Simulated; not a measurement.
# TlI: two normal modes frozen in

How does the energy of TlI (Pm-3m, No. 221; 4 atoms in the cell) change over two coordinates at once? A grid of runs gives the map.

Method: DFT PBE+D3(BJ), scalar-relativistic, plane waves, PAW.

1 further run of the same task is left out (set aside as unsound or not needed).

## 1. Starting point

It takes space group Pm-3m (No. 221, cubic). Conventional cell: a = 4.198 Å, b = 4.198 Å, c = 4.198 Å, α = 90.00°, β = 90.00°, γ = 90.00°. Tl (site symmetry m-3m) has 8 I at 3.64 Å as nearest neighbours. I (site symmetry m-3m) has 8 Tl at 3.64 Å as nearest neighbours.

Coordinates:

```xyz
2
Lattice="4.1980 0.0000 0.0000 0.0000 4.1980 0.0000 0.0000 0.0000 4.1980" Properties=species:S:1:pos:R:3 pbc="T T T"
Tl    0.0000    0.0000    0.0000
I     2.0990    2.0990    2.0990
```

Source of the structure: the Crystallography Open Database.

## 2. A first look at the start

File input.yaml:

```yaml
crystal:
  lattice:
    - [4.198, 0.0, 0.0]
    - [0.0, 4.198, 0.0]
    - [0.0, 0.0, 4.198]
  atoms:
    - { symbol: Tl, position: [0.0, 0.0, 0.0] }
    - { symbol: I, position: [0.5, 0.5, 0.5] }
basis:
  ecutwfc: 420
kpoints:
  mp_grid: { grid: [4, 4, 4] }
hamiltonian:
  xc: pbe
  dispersion: d3bj
scf:
  occupations: { method: gaussian, width: 0.1 }
output:
  forces: true
  stress: true
  eigenvalues: true
```

Command:

```bash
> dft run input.yaml --threads 1 --pin off --max-ram 2048MiB --backend cpu --events-out ev --progress --plain --runs-dir out
```

The log of the run (excerpt; [...] marks lines left out):

```text
[...]
SCF converged after 6 iterations
Free energy (F): -18958.903360 eV
[...]
E sigma→0 (E₀):  -18958.903360 eV
Fermi energy:    7.012332 eV
[...]
--- Forces (eV/Å), atoms counted from 1 ---
  atom   1  Tl    -0.00000000    -0.00000000    -0.00000000
  atom   2  I      0.00000000     0.00000000     0.00000000
[...]
--- Stress (GPa, compression-positive) ---
        0.097619       0.000000       0.000000
        0.000000       0.097619       0.000000
        0.000000       0.000000       0.097619
  P = ⅓ Tr σ = 0.0976 GPa (0.976 kbar)
--- Band table (eV; the first three rows and the last of 10) ---
  k-point 0: bands = ["-37.4453", "-37.4453", "-37.4453", "-37.4451", "-37.4451", "-5.5302", "-4.0816", "-4.0816", "-3.9742", "-3.9742", "-3.9742", "1.7620", "5.2478", "5.2478", "5.2478", "12.0204", "12.0204", "12.7114", "12.7114"]
[...]
```

Wall time 1.7 s (1 thread of Arm Neoverse V1, shared host); peak memory 0.29 GiB.

Read-out: pressure 0.1 GPa, largest force 0.00 eV/Å, gap on this mesh 1.68 eV. The gap decides the next run's mesh: 6×6×6 points and a smearing of 0.02 eV.

## 3. Full relaxation

input.yaml, as its differences from that of step 2:

```diff
@@ -11,3 +11,3 @@
 kpoints:
-  mp_grid: { grid: [4, 4, 4] }
+  mp_grid: { grid: [6, 6, 6] }
 hamiltonian:
@@ -16,3 +16,3 @@
 scf:
-  occupations: { method: gaussian, width: 0.1 }
+  occupations: { method: gaussian, width: 0.02 }
 output:
@@ -21 +21,10 @@
   eigenvalues: true
+  write_density: true
+  write_potential: true
+  elf: true
+  volumetric_format: npy
+relax:
+  adjacent_minimum: "off"
+  f_tol: 0.005
+  max_steps: 80
+  cell: { stress_tol: 0.05 }
```

Command:

```bash
> dft run input.yaml --threads 1 --pin off --max-ram 2048MiB --backend cpu --events-out ev --progress --plain --runs-dir out
```

The log of the run (excerpt; [...] marks lines left out):

```text
Warning: RAYON_NUM_THREADS=1 ignored (pool sized by the plan → 1); use --threads N
[...]
Pseudopotentials: kind: paw
Pseudopotential: Tl, paw, valence charge 13, recommended cutoff 420 eV (normal), Tl.paw
Pseudopotential: I, paw, valence charge 17, recommended cutoff 420 eV (normal), I.paw
Functional definition: PBE
[...]
Crystal: 2 atoms, lattice volume = 73.982 Å³
Basis set: ecut = 420 eV, 1419 PW (Γ), exchange–correlation on 60×60×60 points (8 copies of the dense FFT grid, shifted against one another)
Bands: 19, of which v1, the nominal top of the filled ones, is band 15 counted from 1 (14 counted from 0)
Symmetry: 48 space group operations
Space group: Pm-3m (ITA 221), of the structure as read, at distance tolerance 4.2e-5 Å
k-points: 20 of 216
[...]
SCF iter   1: F=—  HF=-18958.923827 eV  |F-HF|=—  |Δ(HF+E_count)|=         —  Δρ=6.07e-4  dr2=4.41e-4  ethr=1.77e-3  ⟨swp⟩=7.4  Hψ=2076  notcnv=0
[...]
--- Stress (GPa, compression-positive) ---
       -0.031675      -0.000000      -0.000000
       -0.000000      -0.031675       0.000000
       -0.000000       0.000000      -0.031675
  P = ⅓ Tr σ = -0.0317 GPa (-0.317 kbar)
--- Band table (eV; the first three rows and the last of 20) ---
  k-point 0: bands = ["-37.4587", "-37.4587", "-37.4587", "-37.4585", "-37.4585", "-5.5356", "-4.0533", "-4.0533", "-3.9456", "-3.9456", "-3.9456", "1.7848", "5.2503", "5.2503", "5.2503", "12.0307", "12.0307", "12.7384", "12.7384"]
[...]
--- Relaxed structure (2 steps of the walk, 2 accepted, 1 SCFs on fresh bases) ---
  F+E_penalty+E_count = -18958.92252673 eV   max|allowed force component| = 1.006e-29 eV/Å   (the final SCF, on the basis selected at the relaxed cell)
  cell:  # Å, volume = 73.8709 Å³
    - [4.1958944242997065, -1.5971049913172144e-35, 8.024708101613482e-36]
    - [-1.5971049913172144e-35, 4.1958944242997065, 0.0]
    - [8.024708101613482e-36, 0.0, 4.1958944242997065]
  atoms:
    - { symbol: Tl, position: [-6.28363963558109e-89, 1.6800776810228026e-37, 1.792082859757656e-37] }
    - { symbol: I, position: [0.5, 0.5, 0.5] }
```

Run time: 6.1 s. Hardware: 1 thread of Arm Neoverse V1, shared host; peak memory 0.33 GiB.

Step by step:

```
step  energy from step 1 (eV/cell)  largest force component (eV/Å)  pressure (GPa)  volume (Å³)
   1                        0.0000                          0.0000           -0.06        73.98
   2                        0.0000                          0.0000           -0.03        73.87
   3                        0.0000                          0.0000           -0.03        73.87
```

Step 1 is the start. Step 3 repeats the geometry before it on a plane-wave basis chosen anew for that cell, so its energy need not be comparable with the rows above.

|  | before | after | change |
| --- | --- | --- | --- |
| a (Å) | 4.198 | 4.196 | -0.1 % |
| b (Å) | 4.198 | 4.196 | -0.1 % |
| c (Å) | 4.198 | 4.196 | -0.1 % |
| volume (Å³/atom) | 36.99 | 36.94 | -0.2 % |
| shortest distance (Å) | 3.636 | 3.634 | -0.1 % |
| space group (0.01 Å) | Pm-3m | Pm-3m | same |

The run keeps the 48 symmetry operations of the start, so it could not have lowered the symmetry.

Density in a lattice plane of the grid's cell (edges 4.20 and 4.20 Å, at 0.000 of the third edge), which holds Tl.

Ten even steps from '0' (0.03 e/Å³) to '9' (9.05 e/Å³):
```
875321000000000000012357
543210000000000000001234
322100000000000000000122
111000000000000000000011
000000000000000000000000
000000000000000000000000
000000000000000000000000
000000000000000000000000
000000000000000000000000
000000000000000000000000
000000000000000000000000
000000000000000000000000
000000000000000000000000
000000000000000000000000
000000000000000000000000
111000000000000000000011
322100000000000000000122
543210000000000000001234
875321000000000000012357
986421000000000000012468
```
Columns run along the first of these edges and rows up along the second, over one cell in 24 and 20 even steps from the bottom left corner. Atoms in the plane (fractional): Tl at (1.00, 0.00).

ELF in the same plane.

Ten even steps from ' ' (0.01) to '@' (0.43):
```
    ..==%%@@@@%%**--..      ..--**%%@@@@%%==..  
....==##@@@@%%##++--..      ..--++##%%@@@@##==..
++**%%@@@@@@##**==::          ::==**##@@@@@@%%**
@@@@@@@@%%##**==::..          ..::==**##%%@@@@@@
@@@@%%%%##**==::..              ..::==**##%%%%@@
######**++==::..                  ..::==++**####
++++++==::....                      ....::==++++
::::::....                              ....::::
                      ......                    
                      ......                    
                      ......                    
::::::....                              ....::::
++++++==::....                      ....::==++++
######**++==::..                  ..::==++**####
@@@@%%%%##**==::..              ..::==**##%%%%@@
@@@@@@@@%%##**==::..          ..::==**##%%@@@@@@
++**%%@@@@@@##**==::          ::==**##@@@@@@%%**
....==##@@@@%%##++--..      ..--++##%%@@@@##==..
    ..==%%@@@@%%**--..      ..--**%%@@@@%%==..  
++    --##@@@@%%##==..      ..==##%%@@@@##--    
```
Columns run along the first of these edges and rows up along the second, over one cell in 24 and 20 even steps from the bottom left corner. Atoms in the plane (fractional): Tl at (1.00, 0.00).

Both are smooth fields of the valence electrons: close to the nuclei they are not physical.

Maxima of ELF outside the ion cores: 0.75 beside I, off the lines to its neighbours, 1.3 Å from I.

## 4. Reference cell: the relaxed cell repeated 2 times

File input.yaml:

```yaml
crystal:
  lattice:
    - [4.1958944243, 0.0, 0.0]
    - [0.0, 4.1958944243, 0.0]
    - [0.0, 0.0, 8.3917888486]
  atoms:
    - { symbol: Tl, position: [0.0, 0.0, 0.0] }
    - { symbol: Tl, position: [0.0, 0.0, 0.5] }
    - { symbol: I, position: [0.5, 0.5, 0.25] }
    - { symbol: I, position: [0.5, 0.5, 0.75] }
basis:
  ecutwfc: 420
kpoints:
  mp_grid: { grid: [6, 6, 4] }
hamiltonian:
  xc: pbe
  dispersion: d3bj
scf:
  occupations: { method: gaussian, width: 0.05 }
output:
  forces: true
  stress: true
  eigenvalues: true
```

Command:

```bash
> dft run input.yaml --threads 1 --pin off --max-ram 2048MiB --backend cpu --events-out ev --progress --plain --runs-dir out
```

The log of the run (excerpt; [...] marks lines left out):

```text
Warning: RAYON_NUM_THREADS=1 ignored (pool sized by the plan → 1); use --threads N
[...]
[... 4 set-up lines as earlier in the session ...]
[...]
Crystal: 4 atoms, lattice volume = 147.742 Å³
Basis set: ecut = 420 eV, 2841 PW (Γ), exchange–correlation on 60×60×120 points (8 copies of the dense FFT grid, shifted against one another)
Bands: 36, of which v1, the nominal top of the filled ones, is band 30 counted from 1 (29 counted from 0)
Symmetry: 32 space group operations
Space group: Pm-3m (ITA 221), of the structure as read, at distance tolerance 5.3e-5 Å
k-points: 30 of 144
[...]
SCF iter   1: F=—  HF=-37917.848555 eV  |F-HF|=—  |Δ(HF+E_count)|=         —  Δρ=5.95e-4  dr2=8.77e-4  ethr=1.77e-3  ⟨swp⟩=8.0  Hψ=4478  notcnv=0  defer=1
[...]
SCF iter   6: F=-37917.845919 eV  HF=-37917.845919 eV  |F-HF|=1.23e-9  |Δ(HF+E_count)|=   5.69e-8  Δρ=2.68e-6  dr2=7.65e-9  ethr=1.67e-10  ⟨swp⟩=9.4  Hψ=4663  notcnv=0
[...]
SCF converged after 6 iterations
Free energy (F): -37917.845919 eV
[...]
E sigma→0 (E₀):  -37917.845919 eV
Fermi energy:    7.044157 eV
[...]
--- Forces (eV/Å), atoms counted from 1 ---
  atom   1  Tl    -0.00000000    -0.00000000     0.00000000
  atom   2  Tl    -0.00000000    -0.00000000     0.00000000
  atom   3  I      0.00000000     0.00000000     0.00000000
  atom   4  I      0.00000000     0.00000000     0.00000000
[...]
--- Stress (GPa, compression-positive) ---
       -0.032921       0.000000       0.000000
        0.000000      -0.032921       0.000000
        0.000000       0.000000      -0.044460
  P = ⅓ Tr σ = -0.0368 GPa (-0.368 kbar)
--- Band table (eV; the first three rows and the last of 30) ---
[...]
```

Wall time 8 s (1 thread of Arm Neoverse V1, shared host); peak memory 0.43 GiB.

## 5. Normal modes

input.yaml, as its differences from that of step 4:

```diff
@@ -20,4 +20,8 @@
 output:
-  forces: true
-  stress: true
   eigenvalues: true
+phonons:
+  method: fd
+  supercell: [1, 1, 1]
+  amplitude: 0.02
+  eigenvectors: true
+  dielectric: false
```

Command:

```bash
> dft run input.yaml --threads 1 --pin off --max-ram 2048MiB --backend cpu --events-out ev --progress --plain --runs-dir out
```

The log of the run (excerpt; [...] marks lines left out):

```text
Warning: RAYON_NUM_THREADS=1 ignored (pool sized by the plan → 1); use --threads N
[...]
[... 4 set-up lines as earlier in the session ...]
[...]
Crystal: 4 atoms, lattice volume = 147.742 Å³
Basis set: ecut = 420 eV, 2841 PW (Γ), exchange–correlation on 60×60×120 points (8 copies of the dense FFT grid, shifted against one another)
Bands: 36, of which v1, the nominal top of the filled ones, is band 30 counted from 1 (29 counted from 0)
[... 1 set-up line as earlier in the session ...]
k-points: 30 of 144
[...]
SCF iter   1: F=—  HF=-37917.848555 eV  |F-HF|=—  |Δ(HF+E_count)|=         —  Δρ=5.95e-4  dr2=8.77e-4  ethr=1.77e-3  ⟨swp⟩=8.0  Hψ=4478  notcnv=0  defer=1
[...]
Symmetry: 2 space group operations
[...]
--- Phonons: 2 displaced members + reference (amplitude 0.02 Å, Σ member SCF iterations 14) ---
  symmetry images taken by strict's conditions (phonons.symmetry_images: auto; settled by no image being taken that strict refuses)
  ASR residual: 3.070e-4 → 0.000e0 eV/Å²; symmetrization residual: 3.485e-6 eV/Å²
  pairwise dispersion correction: d3bj (s6 = 1.0, s8 = 0.7875, a1 = 0.4289, a2_bohr = 4.4407), with the weights of each atom's references fixed at the reference crystal's, and the forces and stress that the weights' published response gives there kept as a pressure on the atom's counted [...]
  largest component of a force at the reference: 1.5e-30 eV/Å
  ASR residual per site (eV/Å²): 1.28e-5 1.28e-5 3.07e-4 3.07e-4
  Γ frequencies (cm⁻¹): 0.00 0.00 0.00 21.68 21.68 32.44 32.44 32.44 38.93 38.93 59.03 82.00
  density of states and harmonic sums: on the 15×15×8 q-mesh, interpolated from the force constants of a 1×1×1 supercell (no non-analytic term)
  largest difference from the sums on the solved wave vectors: F 9.46e-1 eV, S 1.20e-3 and C_V 2.58e-4 eV/K
[...]
```

It took 52 s on 1 thread of Arm Neoverse V1, shared host; peak memory 0.51 GiB.

The modes, lowest first (cm⁻¹, without the LO–TO term): 1: 0, 2: 0, 3: 0, 4: 22, 5: 22, 6: 32, 7: 32, 8: 32, 9: 39, 10: 39, 11: 59, 12: 82. The cell doubles the primitive one, so its zone centre also holds the primitive cell's point q = (0, 0, 1/2). Three modes near zero are the rigid translations.

## 6. A probe of the mode's reach: mode 4 frozen in at +0.160 Å (largest displacement)

File input.yaml:

```yaml
crystal:
  lattice:
    - [4.1958944243, 0.0, 0.0]
    - [0.0, 4.1958944243, 0.0]
    - [0.0, 0.0, 8.3917888486]
  atoms:
    - { symbol: Tl, position: [0.0381325133, 0.0, 0.0] }
    - { symbol: Tl, position: [-0.0381325133, 0.0, 0.5] }
    - { symbol: I, position: [0.5, 0.5, 0.25] }
    - { symbol: I, position: [0.5, 0.5, 0.75] }
basis:
  ecutwfc: 420
kpoints:
  mp_grid: { grid: [6, 6, 4] }
hamiltonian:
  xc: pbe
  dispersion: d3bj
scf:
  occupations: { method: gaussian, width: 0.05 }
output:
  forces: true
  stress: true
  eigenvalues: true
```

Command:

```bash
> dft run input.yaml --threads 1 --pin off --max-ram 2048MiB --backend cpu --events-out ev --progress --plain --runs-dir out
```

The log of the run (excerpt; [...] marks lines left out):

```text
Warning: RAYON_NUM_THREADS=1 ignored (pool sized by the plan → 1); use --threads N
[...]
[... 4 set-up lines as earlier in the session ...]
[...]
Crystal: 4 atoms, lattice volume = 147.742 Å³
Basis set: ecut = 420 eV, 2841 PW (Γ), exchange–correlation on 60×60×120 points (8 copies of the dense FFT grid, shifted against one another)
Bands: 36, of which v1, the nominal top of the filled ones, is band 30 counted from 1 (29 counted from 0)
Symmetry: 8 space group operations
Space group: Pmma (ITA 51), of the structure as read, at distance tolerance 5.3e-5 Å
k-points: 48 of 144
[...]
SCF iter   1: F=—  HF=-37917.839114 eV  |F-HF|=—  |Δ(HF+E_count)|=         —  Δρ=6.35e-4  dr2=1.05e-3  ethr=1.77e-3  ⟨swp⟩=8.4  Hψ=7411  notcnv=0  defer=3
[...]
SCF iter   6: F=-37917.836492 eV  HF=-37917.836492 eV  |F-HF|=3.30e-9  |Δ(HF+E_count)|=   1.51e-8  Δρ=1.56e-6  dr2=3.13e-9  ethr=1.67e-10  ⟨swp⟩=9.4  Hψ=7589  notcnv=0
[...]
SCF converged after 6 iterations
Free energy (F): -37917.836492 eV
[...]
E sigma→0 (E₀):  -37917.836492 eV
Fermi energy:    7.037507 eV
[...]
--- Forces (eV/Å), atoms counted from 1 ---
  atom   1  Tl    -0.06084551     0.00000000     0.00000000
  atom   2  Tl     0.06084551     0.00000000     0.00000000
  atom   3  I     -0.00000000     0.00000000     0.00000000
  atom   4  I     -0.00000000     0.00000000    -0.00000000
[...]
--- Stress (GPa, compression-positive) ---
        0.064268       0.000000       0.000000
        0.000000       0.076819       0.000000
        0.000000       0.000000       0.038316
  P = ⅓ Tr σ = 0.0598 GPa (0.598 kbar)
--- Band table (eV; the first three rows and the last of 48) ---
[...]
```

Run time: 13 s. Hardware: 1 thread of Arm Neoverse V1, shared host; peak memory 0.48 GiB.

## 7. Plan of the scan

The energy is mapped over two normal modes frozen in (zone-centre modes of the cell shown, which folds in the wave vector (0, 0, 1/2) of the primitive cell).

The axes are (1) amplitude of mode 4 (22 cm⁻¹), largest displacement: 9 values from −0.571 Å; (2) amplitude of mode 11 (59 cm⁻¹), largest displacement: 9 values from −0.151 Å.

Nothing else is relaxed (the cell and all other modes fixed). Energies count from the relaxed high-symmetry cell. Points are written as (first, second).

Displacement patterns for an amplitude of 1 (Å):

```tsv
atom	x1	y1	z1	x2	y2	z2
Tl1	1.000	0.000	0.000	0.000	0.000	1.000
Tl2	-1.000	0.000	0.000	0.000	0.000	-1.000
I3	0.000	0.000	0.000	0.000	0.000	0.000
I4	0.000	0.000	0.000	0.000	0.000	0.000
```

Of the runs on the grid, 8 are shown in the steps below; the others differ only in the two coordinates.

## 8. The run at (−0.285 Å, −0.151 Å)

input.yaml, as its differences from that of step 6:

```diff
@@ -6,4 +6,4 @@
   atoms:
-    - { symbol: Tl, position: [0.0381325133, 0.0, 0.0] }
-    - { symbol: Tl, position: [-0.0381325133, 0.0, 0.5] }
+    - { symbol: Tl, position: [-0.0680427034, 0.0, -0.0179937797] }
+    - { symbol: Tl, position: [0.0680427034, 0.0, 0.5179937797] }
     - { symbol: I, position: [0.5, 0.5, 0.25] }
```

Command:

```bash
> dft run input.yaml --threads 1 --pin off --max-ram 2048MiB --backend cpu --events-out ev --progress --plain --runs-dir out
```

The log of the run (excerpt; [...] marks lines left out):

```text
Warning: RAYON_NUM_THREADS=1 ignored (pool sized by the plan → 1); use --threads N
[...]
[... 4 set-up lines as earlier in the session ...]
[...]
Crystal: 4 atoms, lattice volume = 147.742 Å³
Basis set: ecut = 420 eV, 2841 PW (Γ), exchange–correlation on 60×60×120 points (8 copies of the dense FFT grid, shifted against one another)
Bands: 36, of which v1, the nominal top of the filled ones, is band 30 counted from 1 (29 counted from 0)
Symmetry: 4 space group operations
Space group: P2/m (ITA 10), of the structure as read, at distance tolerance 5.3e-5 Å
k-points: 56 of 144
[...]
SCF iter   1: F=—  HF=-37917.752690 eV  |F-HF|=—  |Δ(HF+E_count)|=         —  Δρ=7.44e-4  dr2=1.49e-3  ethr=1.77e-3  ⟨swp⟩=8.5  Hψ=8778  notcnv=0  defer=1
[...]
SCF iter   6: F=-37917.749850 eV  HF=-37917.749850 eV  |F-HF|=2.23e-9  |Δ(HF+E_count)|=  5.82e-11  Δρ=4.00e-6  dr2=3.87e-8  ethr=1.67e-10  ⟨swp⟩=9.9  Hψ=9077  notcnv=0
[...]
SCF converged after 6 iterations
Free energy (F): -37917.749850 eV
[...]
E sigma→0 (E₀):  -37917.749850 eV
Fermi energy:    7.014140 eV
[...]
--- Forces (eV/Å), atoms counted from 1 ---
  atom   1  Tl     0.13771446     0.00000000     0.42397140
  atom   2  Tl    -0.13771446     0.00000000    -0.42397140
  atom   3  I      0.00000000     0.00000000     0.00000000
  atom   4  I      0.00000000     0.00000000     0.00000000
[...]
--- Stress (GPa, compression-positive) ---
        0.469088       0.000000       0.466685
        0.000000       0.548034       0.000000
        0.466686       0.000000       0.226682
  P = ⅓ Tr σ = 0.4146 GPa (4.146 kbar)
--- Band table (eV; the first three rows and the last of 56) ---
[...]
```

It took 15 s on 1 thread of Arm Neoverse V1, shared host; peak memory 0.5 GiB.

On the map this point reads 96 meV.

## 9. The run at (0.000 Å, −0.151 Å)

input.yaml, as its differences from that of step 8:

```diff
@@ -6,4 +6,4 @@
   atoms:
-    - { symbol: Tl, position: [-0.0680427034, 0.0, -0.0179937797] }
-    - { symbol: Tl, position: [0.0680427034, 0.0, 0.5179937797] }
+    - { symbol: Tl, position: [0.0, 0.0, -0.0179937797] }
+    - { symbol: Tl, position: [0.0, 0.0, 0.5179937797] }
     - { symbol: I, position: [0.5, 0.5, 0.25] }
```

Command:

```bash
> dft run input.yaml --threads 1 --pin off --max-ram 2048MiB --backend cpu --events-out ev --progress --plain --runs-dir out
```

The log of the run (excerpt; [...] marks lines left out):

```text
[...]
SCF converged after 6 iterations
Free energy (F): -37917.785945 eV
[...]
E sigma→0 (E₀):  -37917.785945 eV
Fermi energy:    7.056767 eV
[...]
--- Forces (eV/Å), atoms counted from 1 ---
  atom   1  Tl     0.00000000     0.00000000     0.39778338
  atom   2  Tl     0.00000000     0.00000000    -0.39778338
  atom   3  I      0.00000000     0.00000000     0.00000000
  atom   4  I      0.00000000     0.00000000     0.00000000
[...]
--- Stress (GPa, compression-positive) ---
        0.148303       0.000000       0.000000
        0.000000       0.148303       0.000000
        0.000000       0.000000      -0.061099
  P = ⅓ Tr σ = 0.0785 GPa (0.785 kbar)
--- Band table (eV; the first three rows and the last of 30) ---
[...]
```

It took 8.1 s on 1 thread of Arm Neoverse V1, shared host; peak memory 0.43 GiB.

On the map this point reads 60 meV.

(Part 1 of 2 ends here.)
